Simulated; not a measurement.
# NbTe2: lattice vibrations and screening, part 2 of 2

Aim: for NbTe2, find the equilibrium cell, tighten the relaxation for response calculations and compute the phonons at Γ and, if it has a gap, its response to an electric field.

DFT LDA, scalar-relativistic, plane waves, PAW. Earlier steps stand in the parts before.

## (4) Relaxing to 0.001 eV/Å, with the smearing for a metal

Response functions are second derivatives at a minimum, so forces and stress are first brought close to zero on the mesh and occupations that the response runs use.

input.yaml reads:

```yaml
crystal:
  lattice:
    - [7.1670830971, -1.7923832417, 0.0239590601]
    - [7.1670830971, 1.7923832417, 0.0239590601]
    - [-3.1521723413, 0.0, 8.6456371283]
  atoms:
    - { symbol: Nb, position: [0.363129797, 0.363129797, 0.7119113228] }
    - { symbol: Nb, position: [0.636870203, 0.636870203, 0.2880886772] }
    - { symbol: Nb, position: [0.0, 0.0, 0.0] }
    - { symbol: Te, position: [0.7023794197, 0.7023794197, 0.6189581641] }
    - { symbol: Te, position: [0.2976205803, 0.2976205803, 0.3810418359] }
    - { symbol: Te, position: [5.07471e-05, 5.07471e-05, 0.3095871968] }
    - { symbol: Te, position: [0.9999492529, 0.9999492529, 0.6904128032] }
    - { symbol: Te, position: [0.3485584478, 0.3485584478, 0.9914940122] }
    - { symbol: Te, position: [0.6514415522, 0.6514415522, 0.0085059878] }
basis:
  ecutwfc: 420
kpoints:
  mp_grid: { grid: [10, 10, 4] }
hamiltonian:
  xc: lda
scf:
  occupations: { method: fermi_dirac, width: 0.15 }
output:
  forces: true
  stress: true
  eigenvalues: true
relax:
  adjacent_minimum: "off"
  f_tol: 0.001
  max_steps: 60
  cell: { stress_tol: 0.01 }
```

On the command line:

```console
$ dft run input.yaml --threads 2 --pin off --max-ram 6144MiB --backend cpu --events-out ev --progress --plain --runs-dir out
```

The program printed:

```text
Warning: RAYON_NUM_THREADS=2 ignored (pool sized by the plan → 2); use --threads N
basis.fft_grid_basis auto: the FFT boxes are laid along the combinations [[1, -1, 0], [0, 1, 0], [0, 0, 1]] of the cell's own vectors, 3.585, 7.388 and 9.202 Å long. The dense box has 24×50×64 points. Along the cell's own vectors, as sized, it would have 50×50×64, 2.08 times as many. Of the 4 symmetry operations that the crystal satisfies within crystal.symmetry.tolerance (time reversal apart; of a slab, those that keep its plane) the dense box along the cell's own vectors carries 4, and the one as laid loses 2 of those. basis.fft_grid_basis: typed keeps the cell's own vectors: state it where this run's energies or levels are differenced outside the engine with another run's, or held beside a run that keeps those vectors.
band count auto-derived: 83 (N_el = 135.0; filled up to band 68; 81 by the electrons, moments and atoms)
Engine: dft, x86_64-unknown-linux-gnu
Pseudopotentials: kind: paw
Pseudopotential: Nb, paw, valence charge 13, recommended cutoff 420 eV (normal), Nb.paw
Pseudopotential: Te, paw, valence charge 16, recommended cutoff 420 eV (normal), Te.paw
Functional definition: SPW92
  exchange = slater_x
  correlation = pw_c
Crystal: 9 atoms, lattice volume = 222.397 Å³
Basis set: ecut = 420 eV, 4337 PW (Γ), FFT grids on a1−a2, a2, a3
Bands: 83, of which v1, the nominal top of the filled ones, is band 68 counted from 1 (67 counted from 0)
Symmetry: 4 space group operations
Space group: C2/m (ITA 12), of the structure as read, at distance tolerance 6.1e-5 Å
k-points: 117 of 400
Non-local potential: Nb, projectors of the file, l = 0: 3, l = 1: 2, l = 2: 2, l = 3: 1
Non-local potential: Te, projectors of the file, l = 0: 2, l = 1: 2, l = 2: 2, l = 3: 2
PAW form: soft (Blöchl's): semilocal exchange-correlation on the pseudo side does not see the compensation charge
PAW frozen core: Nb, regenerated for the run's functional, and the local potential with it (the file was generated under x = pbe(κ = 0.804, μ = 0.2195149727645171), c = pbe(β = 0.06672455060314922))
PAW frozen core: Te, regenerated for the run's functional, and the local potential with it (the file was generated under x = pbe(κ = 0.804, μ = 0.2195149727645171), c = pbe(β = 0.06672455060314922))
PAW one-centre angular grid: Nb, 590 points (default); XC on 64 Gauss nodes
PAW one-centre angular grid: Te, 590 points (default); XC on 64 Gauss nodes
Initial density: superposition of atomic densities (neutral atoms: chi_scale 0, normalization atom), corrected by the library's trained network
Initial wavefunctions: pseudopotential atomic-orbital guess
Functional: x = slater, c = lda
SCF iter   1: F=—  HF=-54295.547102 eV  |F-HF|=—  |Δ(HF+E_count)|=         —  Δρ=6.45e-3  dr2=4.80e-2  ethr=1.77e-3  ⟨swp⟩=6.8  Hψ=39882  notcnv=0
preconditioner: auto → Kerker (q_TF=auto, 2.510 Å⁻¹)  [metal: Δε(μ)=0.008 eV  Ē_g=7.536 eV  σ=0.150 eV  W_gap=0.01  n_scr=64 (ndim 8)  ℏωp=17.8 eV  f_vac=0.006  D(μ)=3.62/eV (n_scr^D=12)]
SCF iter   2: F=—  HF=-54295.535105 eV  |F-HF|=—  |Δ(HF+E_count)|=   1.20e-2  Δρ=3.54e-3  dr2=1.60e-2  ethr=3.55e-5  ⟨swp⟩=2.2  Hψ=15701  notcnv=0
SCF iter   3: F=—  HF=-54295.531594 eV  |F-HF|=—  |Δ(HF+E_count)|=   3.51e-3  Δρ=5.16e-4  dr2=1.14e-3  ethr=1.19e-5  ⟨swp⟩=2.4  Hψ=15370  notcnv=0
SCF iter   4: F=—  HF=-54295.531377 eV  |F-HF|=—  |Δ(HF+E_count)|=   2.17e-4  Δρ=1.33e-4  dr2=1.14e-4  ethr=8.41e-7  ⟨swp⟩=2.0  Hψ=11816  notcnv=0
SCF iter   5: F=—  HF=-54295.531352 eV  |F-HF|=—  |Δ(HF+E_count)|=   2.51e-5  Δρ=4.88e-5  dr2=1.59e-5  ethr=8.48e-8  ⟨swp⟩=2.1  Hψ=12344  notcnv=0
SCF iter   6: F=—  HF=-54295.531337 eV  |F-HF|=—  |Δ(HF+E_count)|=   1.48e-5  Δρ=1.70e-5  dr2=1.50e-6  ethr=1.18e-8  ⟨swp⟩=2.0  Hψ=17253  notcnv=0
SCF iter   7: F=—  HF=-54295.531337 eV  |F-HF|=—  |Δ(HF+E_count)|=   3.21e-7  Δρ=5.74e-6  dr2=1.44e-7  ethr=1.11e-9  ⟨swp⟩=2.0  Hψ=17456  notcnv=0
SCF iter   8: F=-54295.531337 eV  HF=-54295.531337 eV  |F-HF|=3.51e-9  |Δ(HF+E_count)|=   3.13e-8  Δρ=1.43e-6  dr2=8.12e-9  ethr=7.41e-11  ⟨swp⟩=6.2  Hψ=36354  notcnv=0
SCF 1 converged in 8 iterations: F = -54295.531337 eV  dr2 = 8.12e-9
relax step   1: F+E_penalty+E_count = -54295.53133655 eV  Δ(F+E_penalty+E_count) = +0.000e0 eV  max|allowed force component| = 2.147e-2 eV/Å  Δτ_max = 0.0000 Å  P = +0.119 GPa  Ω = 222.397 Å³  (8 SCF iters, dr2 threshold 1.00e-7 eV, accepted)
[... from here on, the SCF cycles and remarks between the steps are left out ...]
relax step   2: F+E_penalty+E_count = -54295.53114505 eV  Δ(F+E_penalty+E_count) = +1.915e-4 eV  max|allowed force component| = 4.495e-2 eV/Å  Δτ_max = 0.0137 Å  P = -0.211 GPa  Ω = 223.308 Å³  energy of the carried Pulay correction = -2.105e-4 eV  (7 SCF iters, dr2 threshold 1.52e-7 eV, accepted)
relax step   3: F+E_penalty+E_count = -54295.53193886 eV  Δ(F+E_penalty+E_count) = -7.938e-4 eV  max|allowed force component| = 8.358e-3 eV/Å  Δτ_max = 0.0055 Å  P = -0.002 GPa  Ω = 222.607 Å³  energy of the carried Pulay correction = -4.843e-5 eV  (6 SCF iters, dr2 threshold 1.56e-7 eV, accepted)
relax step   4: F+E_penalty+E_count = -54295.53193100 eV  Δ(F+E_penalty+E_count) = +7.863e-6 eV  max|allowed force component| = 4.322e-3 eV/Å  Δτ_max = 0.0020 Å  P = -0.001 GPa  Ω = 222.718 Å³  energy of the carried Pulay correction = -7.414e-5 eV  (6 SCF iters, dr2 threshold 4.37e-9 eV, accepted)
relax step   5: F+E_penalty+E_count = -54295.53195273 eV  Δ(F+E_penalty+E_count) = -2.173e-5 eV  max|allowed force component| = 1.476e-3 eV/Å  Δτ_max = 0.0016 Å  P = -0.001 GPa  Ω = 222.663 Å³  energy of the carried Pulay correction = -6.150e-5 eV  (6 SCF iters, dr2 threshold 1.17e-9 eV, accepted)
relax step   6: F+E_penalty+E_count = -54295.53195382 eV  Δ(F+E_penalty+E_count) = -1.089e-6 eV  max|allowed force component| = 6.547e-4 eV/Å  Δτ_max = 0.0002 Å  P = +0.003 GPa  Ω = 222.658 Å³  energy of the carried Pulay correction = -6.030e-5 eV  (6 SCF iters, dr2 threshold 1.36e-10 eV, rejected (line search))
relax step   7: F+E_penalty+E_count = -54295.53195259 eV  Δ(F+E_penalty+E_count) = +1.367e-7 eV  max|allowed force component| = 2.530e-4 eV/Å  Δτ_max = 0.0002 Å  P = +0.000 GPa  Ω = 222.667 Å³  energy of the carried Pulay correction = -6.245e-5 eV  (7 SCF iters, accepted)
relax step   8: F+E_penalty+E_count = -54295.53201217 eV  Δ(F+E_penalty+E_count) = -5.958e-5 eV  max|allowed force component| = 2.539e-4 eV/Å  Δτ_max = 0.0000 Å  P = +0.000 GPa  Ω = 222.667 Å³  stress off target by 5.36e-4 GPa  SCF on the basis re-selected at this cell (its energy is not comparable with the rows above)  (9 SCF iters)
basis re-selected at this cell: Δ(F+E_penalty+E_count) = -5.958e-5 eV, ΔP = -0.000 GPa vs the last step (what re-selecting the basis moved, of the pressure what is left beyond the Pulay correction that the steps carried, after the strain that the cell walked since its last selection, with what the two solves' SCF thresholds leave and, on support functions, any second-order correction that the steps lacked; it is no measure of the basis error at this ecutwfc). This SCF's stress stands 5.36e-4 GPa from its target on what of the cell is left free (relax.cell.stress_tol is 1.00e-2 GPa) and its largest allowed force component is 2.54e-4 eV/Å (relax.f_tol is 1.00e-3 eV/Å): within both
SCF converged after 9 iterations
Free energy (F): -54295.532012 eV
Harris-Foulkes:  -54295.532012 eV  (|F-HF|=1.46e-11)
Internal energy: -54295.253113 eV  (E = F + TS)
E sigma→0 (E₀):  -54295.392562 eV
Entropy (-TS):   -0.278899 eV (-30.989 meV/atom)
Fermi energy:    12.640702 eV
--- Per-component energies (eV) ---
  E_band       = -1624.944150
  E_kinetic    = 2284.051102
  E_local      = -9313.857561  (includes V_loc(G=0)·N_el)
  E_nonlocal   = -1452.744763
  E_hartree    = 5381.270849
  E_xc         = -1271.338248
  E_vxc        = -1273.636147  (∫ρ·V_xc dr)
  E_paw        = -35958.213007  (= ΣΔE_a)
  E_vpaw       = -2631.297313  (= ΣTr[D̂ρ^β])
  E_aug_tail   = -0.001163  (compensation charges beyond the density's cutoff)
  E_ewald      = -13969.769370
  E_core_change = 5.349050  (= ΣΔE_core)
  E_smearing   = -0.278899  (= −TS)
  E_closure    = 0.000000  (closes the sum)
  Σ components = -54295.532012   (vs F -54295.532012, Δ=0.00e0)
--- Forces (eV/Å), atoms counted from 1 ---
  atom   1  Nb     0.00016302     0.00000000    -0.00025394
  atom   2  Nb    -0.00016302    -0.00000000     0.00025394
  atom   3  Nb     0.00000000     0.00000000    -0.00000000
  atom   4  Te    -0.00017829    -0.00000000    -0.00017770
  atom   5  Te     0.00017829     0.00000000     0.00017770
  atom   6  Te    -0.00002473    -0.00000000    -0.00000047
  atom   7  Te     0.00002473     0.00000000     0.00000047
  atom   8  Te     0.00003016    -0.00000000     0.00003044
  atom   9  Te    -0.00003016     0.00000000    -0.00003044
  max |Σ_I F_I| component: 3.05e-20 eV/Å
--- Stress (GPa, compression-positive) ---
        0.000527      -0.000000      -0.000097
       -0.000000       0.000063       0.000000
       -0.000097       0.000000      -0.000487
  P = ⅓ Tr σ = 0.0000 GPa (0.000 kbar)
--- Band table (eV; the first three rows and the last of 117) ---
  k-point 0: bands = ["-42.2337", "-42.2183", "-42.2002", "-24.1261", "-24.1155", "-24.1141", "-24.1107", "-24.0696", "-24.0687", "-24.0634", "-24.0576", "-24.0548", "-24.0548", "-24.0525", "-24.0514", "-24.0364", "-24.0347", "-24.0231", "-24.0208", "-24.0186", "-24.0179", "-23.9955", "-23.9945", "-23.9934", "-23.9914", "-23.9897", "-23.9825", "-23.9656", "-23.9615", "-23.9510", "-23.9465", "-23.9407", "-23.9339", "-18.5206", "-18.4205", "-18.4163", "-18.4135", "-18.3618", "-18.3533", "-18.3273", "-18.3185", "-18.1883", "-0.5520", "0.6184", "0.8611", "1.3121", "1.4501", "1.8695", "6.5817", "7.5825", "7.6860", "7.9089", "8.4369", "9.0346", "10.0766", "10.2147", "10.5557", "10.6557", "10.9562", "11.3110", "11.4755", "11.4837", "11.9516", "11.9923", "12.1288", "12.3057", "12.5591", "12.8881", "13.4182", "13.4665", "13.5544", "14.4770", "14.5585", "14.7797", "15.2889", "15.3113", "15.5958", "15.7412", "16.0068", "16.2126", "16.5167", "16.9826", "17.5547"]
[... 3 lines left out ...]
--- Relaxed structure (7 steps of the walk, 6 accepted, 1 SCFs on fresh bases) ---
  F+E_penalty+E_count = -54295.53201217 eV   max|allowed force component| = 2.539e-4 eV/Å   (the final SCF, on the basis selected at the relaxed cell)
  cell:  # Å, volume = 222.6672 Å³
    - [7.188804991723726, -1.791265018603853, 0.03732595648096567]
    - [7.188804991723726, 1.791265018603853, 0.03732595648096567]
    - [-3.1455476907863864, 3.570281013894752e-18, 8.629558012056215]
  atoms:
    - { symbol: Nb, position: [0.36306779070104844, 0.36306779070104844, 0.7116423808644619] }
    - { symbol: Nb, position: [0.6369322092989516, 0.6369322092989516, 0.28835761913553803] }
    - { symbol: Nb, position: [1.818725329154002e-20, 1.818725329154002e-20, 4.4487479762977324e-20] }
    - { symbol: Te, position: [0.7027732027257813, 0.7027732027257813, 0.619854652602102] }
    - { symbol: Te, position: [0.2972267972742185, 0.2972267972742185, 0.38014534739789807] }
    - { symbol: Te, position: [0.0004042419998991631, 0.0004042419998991631, 0.31014355269588006] }
    - { symbol: Te, position: [0.9995957580001009, 0.9995957580001009, 0.68985644730412] }
    - { symbol: Te, position: [0.34891684331479844, 0.34891684331479844, 0.9922747484415535] }
    - { symbol: Te, position: [0.6510831566852017, 0.6510831566852017, 0.007725251558446677] }
```

It took 8.3 min on 2 threads of Intel Xeon Platinum 8488C (Sapphire Rapids), shared host; peak memory 1.6 GiB.

The steps of the relaxation:

| step | E - E(step 1) (eV/cell) | largest force component (eV/Å) | pressure (GPa) | volume (Å³) |
| --- | --- | --- | --- | --- |
| 1 | 0.0000 | 0.0215 | 0.12 | 222.40 |
| 2 | 0.0002 | 0.0449 | -0.21 | 223.31 |
| 3 | -0.0006 | 0.0084 | 0.00 | 222.61 |
| 4 | -0.0006 | 0.0043 | 0.00 | 222.72 |
| 5 | -0.0006 | 0.0015 | 0.00 | 222.66 |
| 6 | -0.0006 | 0.0007 | 0.00 | 222.66 |
| 7 | -0.0006 | 0.0003 | 0.00 | 222.67 |
| 8 | -0.0007 | 0.0003 | 0.00 | 222.67 |

Step 1 is the start. Step 8 repeats the geometry before it on a plane-wave basis chosen anew for that cell, so its energy need not be comparable with the rows above. Step 6 was tried and not accepted.

Lengths and angles in the start's conventional setting:

|  | before | after | change |
| --- | --- | --- | --- |
| a (Å) | 14.334 | 14.378 | +0.3 % |
| b (Å) | 3.585 | 3.583 | -0.1 % |
| c (Å) | 9.202 | 9.185 | -0.2 % |
| β (°) | 109.84 | 109.73 | -0.1 % |
| volume (Å³/atom) | 24.71 | 24.74 | +0.1 % |
| shortest distance (Å) | 2.651 | 2.653 | +0.1 % |
| space group (0.01 Å) | C2/m | C2/m | same |

The run keeps the 4 symmetry operations of the start, so it could not have lowered the symmetry.

## (5) Phonons at the zone centre

input.yaml reads:

```yaml
crystal:
  lattice:
    - [7.1888049917, -1.7912650186, 0.0373259565]
    - [7.1888049917, 1.7912650186, 0.0373259565]
    - [-3.1455476908, 0.0, 8.6295580121]
  atoms:
    - { symbol: Nb, position: [0.3630677907, 0.3630677907, 0.7116423809] }
    - { symbol: Nb, position: [0.6369322093, 0.6369322093, 0.2883576191] }
    - { symbol: Nb, position: [0.0, 0.0, 0.0] }
    - { symbol: Te, position: [0.7027732027, 0.7027732027, 0.6198546526] }
    - { symbol: Te, position: [0.2972267973, 0.2972267973, 0.3801453474] }
    - { symbol: Te, position: [0.000404242, 0.000404242, 0.3101435527] }
    - { symbol: Te, position: [0.999595758, 0.999595758, 0.6898564473] }
    - { symbol: Te, position: [0.3489168433, 0.3489168433, 0.9922747484] }
    - { symbol: Te, position: [0.6510831567, 0.6510831567, 0.0077252516] }
basis:
  ecutwfc: 420
kpoints:
  mp_grid: { grid: [10, 10, 4] }
hamiltonian:
  xc: lda
scf:
  occupations: { method: fermi_dirac, width: 0.15 }
output:
  eigenvalues: true
phonons:
  method: dfpt
  eigenvectors: true
```

On the command line:

```console
$ dft run input.yaml --threads 2 --pin off --max-ram 6144MiB --backend cpu --events-out ev --progress --plain --runs-dir out
```

The program printed:

```text
Warning: RAYON_NUM_THREADS=2 ignored (pool sized by the plan → 2); use --threads N
band count auto-derived: 83 (N_el = 135.0; filled up to band 68; 81 by the electrons, moments and atoms)
zone centre: on kpoints.mp_grid the ground state, and the responses unless they are solved on pairs of k-points, stand on 117 of the mesh's 400 k-points, reduced under 2 symmetry operations, with k and −k counted as one. Each operation leaves every solved displacement unchanged or reverses it
Engine: dft, x86_64-unknown-linux-gnu
Pseudopotentials: kind: paw
Pseudopotential: Nb, paw, valence charge 13, recommended cutoff 420 eV (normal), Nb.paw
Pseudopotential: Te, paw, valence charge 16, recommended cutoff 420 eV (normal), Te.paw
Functional definition: SPW92
  exchange = slater_x
  correlation = pw_c
Crystal: 9 atoms, lattice volume = 222.667 Å³
Basis set: ecut = 420 eV, 4341 PW (Γ), exchange–correlation on 100×100×128 points (8 copies of the dense FFT grid, shifted against one another)
Bands: 83, of which v1, the nominal top of the filled ones, is band 68 counted from 1 (67 counted from 0)
Symmetry: 4 space group operations
k-points: 117 of 400 (irreducible under 2 space group operations, time reversal used)
Non-local potential: Nb, projectors of the file, l = 0: 3, l = 1: 2, l = 2: 2, l = 3: 1
Non-local potential: Te, projectors of the file, l = 0: 2, l = 1: 2, l = 2: 2, l = 3: 2
PAW form: soft (Blöchl's): semilocal exchange-correlation on the pseudo side does not see the compensation charge
PAW frozen core: Nb, regenerated for the run's functional, and the local potential with it (the file was generated under x = pbe(κ = 0.804, μ = 0.2195149727645171), c = pbe(β = 0.06672455060314922))
PAW frozen core: Te, regenerated for the run's functional, and the local potential with it (the file was generated under x = pbe(κ = 0.804, μ = 0.2195149727645171), c = pbe(β = 0.06672455060314922))
PAW one-centre angular grid: Nb, 590 points (default); XC on 64 Gauss nodes
PAW one-centre angular grid: Te, 590 points (default); XC on 64 Gauss nodes
Initial density: superposition of atomic densities (neutral atoms: chi_scale 0, normalization atom), corrected by the library's trained network
Initial wavefunctions: pseudopotential atomic-orbital guess
Functional: x = slater, c = lda
SCF iter   1: F=—  HF=-54295.547708 eV  |F-HF|=—  |Δ(HF+E_count)|=         —  Δρ=6.45e-3  dr2=4.79e-2  ethr=1.77e-3  ⟨swp⟩=6.8  Hψ=40017  notcnv=0
preconditioner: auto → Kerker (q_TF=auto, 2.510 Å⁻¹)  [metal: Δε(μ)=0.015 eV  Ē_g=7.530 eV  σ=0.150 eV  W_gap=0.02  n_scr=64 (ndim 8)  ℏωp=17.8 eV  f_vac=0.006  D(μ)=3.66/eV (n_scr^D=12)]
SCF iter   2: F=—  HF=-54295.535754 eV  |F-HF|=—  |Δ(HF+E_count)|=   1.20e-2  Δρ=3.54e-3  dr2=1.61e-2  ethr=3.55e-5  ⟨swp⟩=2.3  Hψ=16163  notcnv=0
SCF iter   3: F=—  HF=-54295.532198 eV  |F-HF|=—  |Δ(HF+E_count)|=   3.56e-3  Δρ=5.20e-4  dr2=1.18e-3  ethr=1.19e-5  ⟨swp⟩=2.1  Hψ=13847  notcnv=0
SCF iter   4: F=—  HF=-54295.531973 eV  |F-HF|=—  |Δ(HF+E_count)|=   2.25e-4  Δρ=1.36e-4  dr2=1.19e-4  ethr=8.72e-7  ⟨swp⟩=2.0  Hψ=11768  notcnv=0
SCF iter   5: F=—  HF=-54295.531948 eV  |F-HF|=—  |Δ(HF+E_count)|=   2.56e-5  Δρ=4.66e-5  dr2=1.51e-5  ethr=8.79e-8  ⟨swp⟩=2.0  Hψ=11961  notcnv=0
SCF iter   6: F=—  HF=-54295.531945 eV  |F-HF|=—  |Δ(HF+E_count)|=   3.17e-6  Δρ=1.68e-5  dr2=1.43e-6  ethr=1.12e-8  ⟨swp⟩=2.0  Hψ=17271  notcnv=0
SCF iter   7: F=—  HF=-54295.532014 eV  |F-HF|=—  |Δ(HF+E_count)|=   6.95e-5  Δρ=5.71e-6  dr2=1.45e-7  ethr=1.06e-9  ⟨swp⟩=2.0  Hψ=17441  notcnv=0
SCF iter   8: F=—  HF=-54295.532014 eV  |F-HF|=—  |Δ(HF+E_count)|=   3.19e-8  Δρ=1.39e-6  dr2=7.68e-9  ethr=1.07e-10  ⟨swp⟩=2.0  Hψ=17353  notcnv=0
SCF iter   9: F=—  HF=-54295.532014 eV  |F-HF|=—  |Δ(HF+E_count)|=  7.35e-10  Δρ=3.76e-7  dr2=6.14e-10  ethr=5.69e-12  ⟨swp⟩=2.2  Hψ=13225  notcnv=0
SCF iter  10: F=—  HF=-54295.532014 eV  |F-HF|=—  |Δ(HF+E_count)|=  1.46e-10  Δρ=1.26e-7  dr2=9.12e-11  ethr=1.00e-12  ⟨swp⟩=2.4  Hψ=15283  notcnv=0
SCF iter  11: F=—  HF=-54295.532014 eV  |F-HF|=—  |Δ(HF+E_count)|=  7.28e-12  Δρ=4.87e-8  dr2=1.44e-11  ethr=1.00e-12  ⟨swp⟩=1.0  Hψ=9708  notcnv=0
SCF iter  12: F=-54295.532014 eV  HF=-54295.532014 eV  |F-HF|=0.00e0  |Δ(HF+E_count)|=  7.28e-12  Δρ=1.75e-8  dr2=1.49e-12  ethr=1.00e-12  ⟨swp⟩=6.6  Hψ=41196  notcnv=0
SCF 1 converged in 12 iterations: F = -54295.532014 eV  dr2 = 1.49e-12
DFPT response loops at Γ: preconditioner auto → Kerker (q_TF=auto, 2.510 Å⁻¹) (partly filled bands, converged f_vac=0.005); β = 1.00, the filter's whole step (`scf.mixing.beta` (0.50) is not read by the response loops under this deck's `scf.mixing.preconditioner`; to damp them name `kerker` or `kerker_dos`, under which they read `scf.mixing.beta`, and type it under 1.00, their step now; both keys bind the ground state too); Broyden in place of MSR1
the run's response loops start from zero, take more passes and end by a threshold: the memory limit or budget leaves too little room for the subspace of the ground state's own states beside the solves, or none could be made (phonons.method)
```

It took 36 min on 2 threads of Intel Xeon Platinum 8488C (Sapphire Rapids), shared host.

The run hit its time limit, so its numbers aren't used.

## (6) What came out

This closing draws on all 2 parts. Changes of volume or cell count from the first structure of part 1.

| quantity | value |
| --- | --- |
| relaxed cell (conventional) | a = 14.378 Å, b = 3.583 Å, c = 9.185 Å, α = 90.00°, β = 109.73°, γ = 90.00° |
| space group (0.01 Å) | C2/m (No. 12) |
| volume | 24.74 Å³/atom |
| formation energy (elements from runs with the same settings, not shown) | -0.49 eV/atom |

What this shows: Relaxation lowered the volume by 5.6 %. LDA usually gives cells that are too small. 1 run did not end normally (timeout), so the aim is met only in part. Forces and stress now meet the tight thresholds. The runs treat Te without spin-orbit coupling.
